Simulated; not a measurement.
# NbP2: tests of the settings

Aim, for NbP2: see how the smearing width on a coarse mesh moves the results, then test the level of the exchange-correlation grid.

Program: an electronic-structure code. Level of theory: DFT PBEsol, scalar-relativistic, plane waves, PAW. These are calculated values, not measurements.

1 further run of the same task is left out (set aside as unsound or not needed). Runs told in other sessions of the task aren't counted.

### Step 1. The starting structure

Symmetry: C2/m, No. 12, monoclinic system. The conventional cell has a = 8.888 Å, b = 3.304 Å, c = 7.578 Å, α = 90.00°, β = 119.07°, γ = 90.00°. Around Nb (site symmetry m) lie 8 P at 2.59 to 2.64 Å. P (site symmetry m) has 5 Nb at 2.61 to 2.64 Å in its first shell of neighbours. P (site symmetry m) has 1 P at 2.19 Å and 3 Nb at 2.59 Å in its first shell of neighbours.

Structure file:

```
Nb P
1.0
     4.44400   -1.65186    0.00000
     4.44400    1.65186    0.00000
    -3.68224    0.00000    6.62289
Nb P
2 4
Direct
  0.84015 0.84015 0.79883
  0.15985 0.15985 0.20117
  0.59729 0.59729 0.90152
  0.40271 0.40271 0.09848
  0.13268 0.13268 0.52639
  0.86732 0.86732 0.47361
```

Source of the structure: the Materials Project (structure only). It is taken as it stands there.

### Step 2. The base input

The input, input.yaml:

```yaml
crystal:
  lattice:
    - [4.4440017392, -1.6518649596, 0.0]
    - [4.4440017392, 1.6518649596, 0.0]
    - [-3.6822424675, 0.0, 6.6228937678]
  atoms:
    - { symbol: Nb, position: [0.84014981, 0.84014981, 0.79883344] }
    - { symbol: Nb, position: [0.15985019, 0.15985019, 0.20116656] }
    - { symbol: P, position: [0.59729157, 0.59729157, 0.90151873] }
    - { symbol: P, position: [0.40270843, 0.40270843, 0.09848127] }
    - { symbol: P, position: [0.13267672, 0.13267672, 0.52639047] }
    - { symbol: P, position: [0.86732328, 0.86732328, 0.47360953] }
basis:
  ecutwfc: 420
kpoints:
  mp_grid: { grid: [12, 12, 6] }
hamiltonian:
  xc: pbesol
scf:
  occupations: { method: gaussian, width: 0.1 }
output:
  forces: true
  stress: true
  eigenvalues: true
  populations: true
```

Its results, from an earlier run: -1992.6298 eV/atom at zero smearing, pressure -5.49 GPa, largest force 0.319 eV/Å, no gap on the mesh, in 6 SCF cycles and 60 s.

### Step 3. Smearing width on a coarse mesh set to Gaussian 0.01 eV

Changes to input.yaml since step 2:

```diff
@@ -15,3 +15,3 @@
 kpoints:
-  mp_grid: { grid: [12, 12, 6] }
+  mp_grid: { grid: [6, 6, 3] }
 hamiltonian:
@@ -19,3 +19,3 @@
 scf:
-  occupations: { method: gaussian, width: 0.1 }
+  occupations: { method: gaussian, width: 0.01 }
 output:
@@ -24,2 +24 @@
   eigenvalues: true
-  populations: true
```

On the command line:

```
$ dft run input.yaml --threads 1 --pin off --max-ram 2560MiB --backend cpu --events-out ev --progress --plain --runs-dir out
```

What it wrote (excerpt; [...] marks lines left out):

```text
Warning: RAYON_NUM_THREADS=1 ignored (pool sized by the plan → 1); use --threads N
[...]
Pseudopotentials: kind: paw
Pseudopotential: Nb, paw, valence charge 13, recommended cutoff 420 eV (normal), Nb.paw
Pseudopotential: P, paw, valence charge 5, recommended cutoff 420 eV (normal), P.paw
Functional definition: PBEsol
[...]
Crystal: 6 atoms, lattice volume = 97.236 Å³
Basis set: ecut = 420 eV, 1899 PW (Γ), exchange–correlation on 64×64×108 points (8 copies of the dense FFT grid, shifted against one another)
Bands: 29, of which v1, the nominal top of the filled ones, is band 23 counted from 1 (22 counted from 0)
Symmetry: 4 space group operations
Space group: C2/m (ITA 12), of the structure as read, at distance tolerance 4.6e-5 Å
k-points: 34 of 108
[...]
SCF iter   1: F=—  HF=-11955.786682 eV  |F-HF|=—  |Δ(HF+E_count)|=         —  Δρ=6.30e-3  dr2=4.44e-2  ethr=1.77e-3  ⟨swp⟩=6.6  Hψ=5018  notcnv=0
[...]
SCF iter   6: F=-11955.783212 eV  HF=-11955.783212 eV  |F-HF|=8.19e-10  |Δ(HF+E_count)|=   1.94e-8  Δρ=2.49e-6  dr2=7.11e-9  ethr=2.17e-10  ⟨swp⟩=7.2  Hψ=3642  notcnv=0
[...]
SCF converged after 6 iterations
Free energy (F): -11955.783212 eV
[...]
E sigma→0 (E₀):  -11955.783212 eV
Fermi energy:    12.681470 eV
[...]
--- Forces (eV/Å), atoms counted from 1 ---
  atom   1  Nb     0.05042090     0.00000000     0.10155478
  atom   2  Nb    -0.05042090     0.00000000    -0.10155478
  atom   3  P     -0.02717907     0.00000000    -0.00648173
  atom   4  P      0.02717907     0.00000000     0.00648173
  atom   5  P      0.31079650     0.00000000     0.02523441
  atom   6  P     -0.31079650     0.00000000    -0.02523441
[...]
--- Stress (GPa, compression-positive) ---
       -4.498771       0.000000       0.182901
        0.000000      -6.290094       0.000000
        0.182901       0.000000      -5.695194
  P = ⅓ Tr σ = -5.4947 GPa (-54.947 kbar)
--- Band table (eV; the first three rows and the last of 34) ---
[...]
```

Run time: 5.8 s. Hardware: 1 thread of Intel Xeon Platinum 8259CL at 2.50GHz (Skylake/Cascade Lake), shared host; peak memory 0.44 GiB.

Result: -1992.6305 eV/atom at zero smearing, pressure -5.49 GPa, largest force 0.312 eV/Å and a gap of 0.11 eV on the mesh.

### Step 4. Smearing width on a coarse mesh: Gaussian 0.05 eV

Changes to input.yaml since step 3:

```diff
@@ -19,3 +19,3 @@
 scf:
-  occupations: { method: gaussian, width: 0.01 }
+  occupations: { method: gaussian, width: 0.05 }
 output:
```

On the command line:

```
$ dft run input.yaml --threads 1 --pin off --max-ram 2560MiB --backend cpu --events-out ev --progress --plain --runs-dir out
```

What it wrote (excerpt; [...] marks lines left out):

```text
Warning: RAYON_NUM_THREADS=1 ignored (pool sized by the plan → 1); use --threads N
[...]
[... 4 set-up lines as earlier in the session ...]
[...]
Crystal: 6 atoms, lattice volume = 97.236 Å³
Basis set: ecut = 420 eV, 1899 PW (Γ), exchange–correlation on 64×64×108 points (8 copies of the dense FFT grid, shifted against one another)
Bands: 29, of which v1, the nominal top of the filled ones, is band 23 counted from 1 (22 counted from 0)
[... 2 set-up lines as earlier in the session ...]
k-points: 34 of 108
[...]
SCF iter   1: F=—  HF=-11955.786741 eV  |F-HF|=—  |Δ(HF+E_count)|=         —  Δρ=6.30e-3  dr2=4.43e-2  ethr=1.77e-3  ⟨swp⟩=6.4  Hψ=4943  notcnv=0
[...]
SCF iter   6: F=-11955.783304 eV  HF=-11955.783304 eV  |F-HF|=8.57e-10  |Δ(HF+E_count)|=   1.97e-8  Δρ=2.50e-6  dr2=7.12e-9  ethr=2.17e-10  ⟨swp⟩=7.4  Hψ=3930  notcnv=0
[...]
SCF converged after 6 iterations
Free energy (F): -11955.783304 eV
[...]
E sigma→0 (E₀):  -11955.783091 eV
Entropy (-TS):   -0.000426 eV (-0.071 meV/atom)
Fermi energy:    12.675431 eV
[...]
--- Forces (eV/Å), atoms counted from 1 ---
  atom   1  Nb     0.04529845     0.00000000     0.09709867
  atom   2  Nb    -0.04529845     0.00000000    -0.09709867
  atom   3  P     -0.02267111     0.00000000    -0.00518880
  atom   4  P      0.02267111     0.00000000     0.00518880
  atom   5  P      0.31282303     0.00000000     0.02486391
  atom   6  P     -0.31282303     0.00000000    -0.02486391
[...]
--- Stress (GPa, compression-positive) ---
       -4.471306       0.000000       0.204625
        0.000000      -6.324950       0.000000
        0.204625       0.000000      -5.689724
  P = ⅓ Tr σ = -5.4953 GPa (-54.953 kbar)
--- Band table (eV; the first three rows and the last of 34) ---
[...]
```

Wall time 7.8 s (1 thread of Intel Xeon Platinum 8259CL at 2.50GHz (Skylake/Cascade Lake), shared host); peak memory 0.44 GiB.

Read-out: -1992.6305 eV/atom at zero smearing, pressure -5.50 GPa, largest force 0.314 eV/Å and a gap of 0.11 eV on the mesh.

### Step 5. Smearing width on a coarse mesh set to Gaussian 0.1 eV

Changes to input.yaml since step 4:

```diff
@@ -19,3 +19,3 @@
 scf:
-  occupations: { method: gaussian, width: 0.05 }
+  occupations: { method: gaussian, width: 0.1 }
 output:
```

On the command line:

```
$ dft run input.yaml --threads 1 --pin off --max-ram 2560MiB --backend cpu --events-out ev --progress --plain --runs-dir out
```

What it wrote (excerpt; [...] marks lines left out):

```text
Warning: RAYON_NUM_THREADS=1 ignored (pool sized by the plan → 1); use --threads N
[...]
[... 4 set-up lines as earlier in the session ...]
[...]
Crystal: 6 atoms, lattice volume = 97.236 Å³
Basis set: ecut = 420 eV, 1899 PW (Γ), exchange–correlation on 64×64×108 points (8 copies of the dense FFT grid, shifted against one another)
Bands: 29, of which v1, the nominal top of the filled ones, is band 23 counted from 1 (22 counted from 0)
[... 2 set-up lines as earlier in the session ...]
k-points: 34 of 108
[...]
SCF iter   1: F=—  HF=-11955.787494 eV  |F-HF|=—  |Δ(HF+E_count)|=         —  Δρ=6.29e-3  dr2=4.36e-2  ethr=1.77e-3  ⟨swp⟩=6.1  Hψ=4839  notcnv=0
[...]
SCF iter   6: F=-11955.784146 eV  HF=-11955.784146 eV  |F-HF|=8.26e-10  |Δ(HF+E_count)|=   1.87e-8  Δρ=2.53e-6  dr2=7.31e-9  ethr=2.17e-10  ⟨swp⟩=6.9  Hψ=3972  notcnv=0
[...]
SCF converged after 6 iterations
Free energy (F): -11955.784146 eV
[...]
E sigma→0 (E₀):  -11955.782984 eV
Entropy (-TS):   -0.002324 eV (-0.387 meV/atom)
Fermi energy:    12.665842 eV
[...]
--- Forces (eV/Å), atoms counted from 1 ---
  atom   1  Nb     0.03298196     0.00000000     0.08580629
  atom   2  Nb    -0.03298196     0.00000000    -0.08580629
  atom   3  P     -0.01054993     0.00000000    -0.00172767
  atom   4  P      0.01054993     0.00000000     0.00172767
  atom   5  P      0.31799369     0.00000000     0.02502585
  atom   6  P     -0.31799369     0.00000000    -0.02502585
[...]
--- Stress (GPa, compression-positive) ---
       -4.397945       0.000000       0.249278
        0.000000      -6.409943       0.000000
        0.249278       0.000000      -5.683878
  P = ⅓ Tr σ = -5.4973 GPa (-54.973 kbar)
--- Band table (eV; the first three rows and the last of 34) ---
[...]
```

Wall time 5.6 s (1 thread of Intel Xeon Platinum 8259CL at 2.50GHz (Skylake/Cascade Lake), shared host); peak memory 0.42 GiB.

Result: -1992.6305 eV/atom at zero smearing, pressure -5.50 GPa, largest force 0.319 eV/Å and a gap of 0.11 eV on the mesh.

### Step 6. Smearing width on a coarse mesh set to Gaussian 0.2 eV

Changes to input.yaml since step 5:

```diff
@@ -19,3 +19,3 @@
 scf:
-  occupations: { method: gaussian, width: 0.1 }
+  occupations: { method: gaussian, width: 0.2 }
 output:
```

On the command line:

```
$ dft run input.yaml --threads 1 --pin off --max-ram 2560MiB --backend cpu --events-out ev --progress --plain --runs-dir out
```

What it wrote (excerpt; [...] marks lines left out):

```text
Warning: RAYON_NUM_THREADS=1 ignored (pool sized by the plan → 1); use --threads N
[...]
[... 4 set-up lines as earlier in the session ...]
[...]
Crystal: 6 atoms, lattice volume = 97.236 Å³
Basis set: ecut = 420 eV, 1899 PW (Γ), exchange–correlation on 64×64×108 points (8 copies of the dense FFT grid, shifted against one another)
Bands: 29, of which v1, the nominal top of the filled ones, is band 23 counted from 1 (22 counted from 0)
[... 2 set-up lines as earlier in the session ...]
k-points: 34 of 108
[...]
SCF iter   1: F=—  HF=-11955.790697 eV  |F-HF|=—  |Δ(HF+E_count)|=         —  Δρ=6.28e-3  dr2=4.30e-2  ethr=1.77e-3  ⟨swp⟩=5.6  Hψ=4610  notcnv=0
[...]
SCF iter   6: F=-11955.787396 eV  HF=-11955.787396 eV  |F-HF|=1.43e-8  |Δ(HF+E_count)|=   9.62e-8  Δρ=4.99e-6  dr2=3.71e-8  ethr=2.17e-10  ⟨swp⟩=9.0  Hψ=4650  notcnv=0
[...]
SCF converged after 6 iterations
Free energy (F): -11955.787396 eV
[...]
E sigma→0 (E₀):  -11955.783076 eV
Entropy (-TS):   -0.008640 eV (-1.440 meV/atom)
Fermi energy:    12.658931 eV
[...]
--- Forces (eV/Å), atoms counted from 1 ---
  atom   1  Nb     0.02120234     0.00000000     0.07372819
  atom   2  Nb    -0.02120234     0.00000000    -0.07372819
  atom   3  P      0.00053851     0.00000000     0.00154704
  atom   4  P     -0.00053851     0.00000000    -0.00154704
  atom   5  P      0.32277083     0.00000000     0.02898126
  atom   6  P     -0.32277083     0.00000000    -0.02898126
[...]
--- Stress (GPa, compression-positive) ---
       -4.322375       0.000000       0.267199
        0.000000      -6.471062       0.000000
        0.267199       0.000000      -5.701878
  P = ⅓ Tr σ = -5.4984 GPa (-54.984 kbar)
--- Band table (eV; the first three rows and the last of 34) ---
[...]
```

Run time: 6.1 s. Hardware: 1 thread of Intel Xeon Platinum 8259CL at 2.50GHz (Skylake/Cascade Lake), shared host; peak memory 0.45 GiB.

Read-out: -1992.6305 eV/atom at zero smearing, pressure -5.50 GPa, largest force 0.324 eV/Å and a gap of 0.11 eV on the mesh.

### Step 7. Smearing width on a coarse mesh set to Gaussian 0.4 eV

Changes to input.yaml since step 6:

```diff
@@ -19,3 +19,3 @@
 scf:
-  occupations: { method: gaussian, width: 0.2 }
+  occupations: { method: gaussian, width: 0.4 }
 output:
```

On the command line:

```
$ dft run input.yaml --threads 1 --pin off --max-ram 2560MiB --backend cpu --events-out ev --progress --plain --runs-dir out
```

What it wrote (excerpt; [...] marks lines left out):

```text
Warning: RAYON_NUM_THREADS=1 ignored (pool sized by the plan → 1); use --threads N
[...]
[... 4 set-up lines as earlier in the session ...]
[...]
Crystal: 6 atoms, lattice volume = 97.236 Å³
Basis set: ecut = 420 eV, 1899 PW (Γ), exchange–correlation on 64×64×108 points (8 copies of the dense FFT grid, shifted against one another)
Bands: 29, of which v1, the nominal top of the filled ones, is band 23 counted from 1 (22 counted from 0)
[... 2 set-up lines as earlier in the session ...]
k-points: 34 of 108
[...]
SCF iter   1: F=—  HF=-11955.808950 eV  |F-HF|=—  |Δ(HF+E_count)|=         —  Δρ=6.26e-3  dr2=4.48e-2  ethr=1.77e-3  ⟨swp⟩=5.3  Hψ=4493  notcnv=0
[...]
SCF iter   6: F=-11955.805443 eV  HF=-11955.805443 eV  |F-HF|=9.75e-9  |Δ(HF+E_count)|=   9.45e-8  Δρ=4.77e-6  dr2=3.04e-8  ethr=2.17e-10  ⟨swp⟩=6.7  Hψ=4519  notcnv=0
[...]
SCF converged after 6 iterations
Free energy (F): -11955.805443 eV
[...]
E sigma→0 (E₀):  -11955.773995 eV
Entropy (-TS):   -0.062897 eV (-10.483 meV/atom)
Fermi energy:    12.674235 eV
[...]
--- Forces (eV/Å), atoms counted from 1 ---
  atom   1  Nb    -0.00046988     0.00000000     0.04695529
  atom   2  Nb     0.00046988     0.00000000    -0.04695529
  atom   3  P     -0.00323490     0.00000000     0.00169848
  atom   4  P      0.00323490     0.00000000    -0.00169848
  atom   5  P      0.33166531     0.00000000     0.03576944
  atom   6  P     -0.33166531     0.00000000    -0.03576944
[...]
--- Stress (GPa, compression-positive) ---
       -4.322745       0.000000       0.288474
        0.000000      -6.389969       0.000000
        0.288474       0.000000      -5.718944
  P = ⅓ Tr σ = -5.4772 GPa (-54.772 kbar)
--- Band table (eV; the first three rows and the last of 34) ---
[...]
```

Run time: 6.9 s. Hardware: 1 thread of Intel Xeon Platinum 8259CL at 2.50GHz (Skylake/Cascade Lake), shared host; peak memory 0.46 GiB.

Read-out: -1992.6290 eV/atom at zero smearing, pressure -5.48 GPa, largest force 0.334 eV/Å and a gap of 0.11 eV on the mesh.

### Step 8. What the smearing width on a coarse mesh changes

Energies are per atom, extrapolated to zero smearing, and count from the base run (12×12×6 mesh through Γ, Gaussian smearing of 0.1 eV). Pressure is positive in compression.

| rule, width (eV) | ΔE (meV/atom) | ΔF, free energy (meV/atom) | pressure (GPa) | largest change of a force component (eV/Å) | gap on the mesh (eV) | SCF cycles | CPU time |
| --- | --- | --- | --- | --- | --- | --- | --- |
| Gaussian 0.01 | -0.75 | -0.63 | -5.49 | 0.026 | 0.111 | 6 | 5.8 s |
| Gaussian 0.05 | -0.73 | -0.64 | -5.50 | 0.021 | 0.111 | 6 | 7.7 s |
| Gaussian 0.1 | -0.72 | -0.78 | -5.50 | 0.009 | 0.112 | 6 | 5.5 s |
| Gaussian 0.2 | -0.73 | -1.32 | -5.50 | 0.020 | 0.113 | 6 | 6.1 s |
| Gaussian 0.4 | 0.78 | -4.33 | -5.48 | 0.047 | 0.114 | 6 | 6.9 s |

The times were taken beside other jobs on the same host; read them as orders of magnitude.

[end of part 1 of 2]
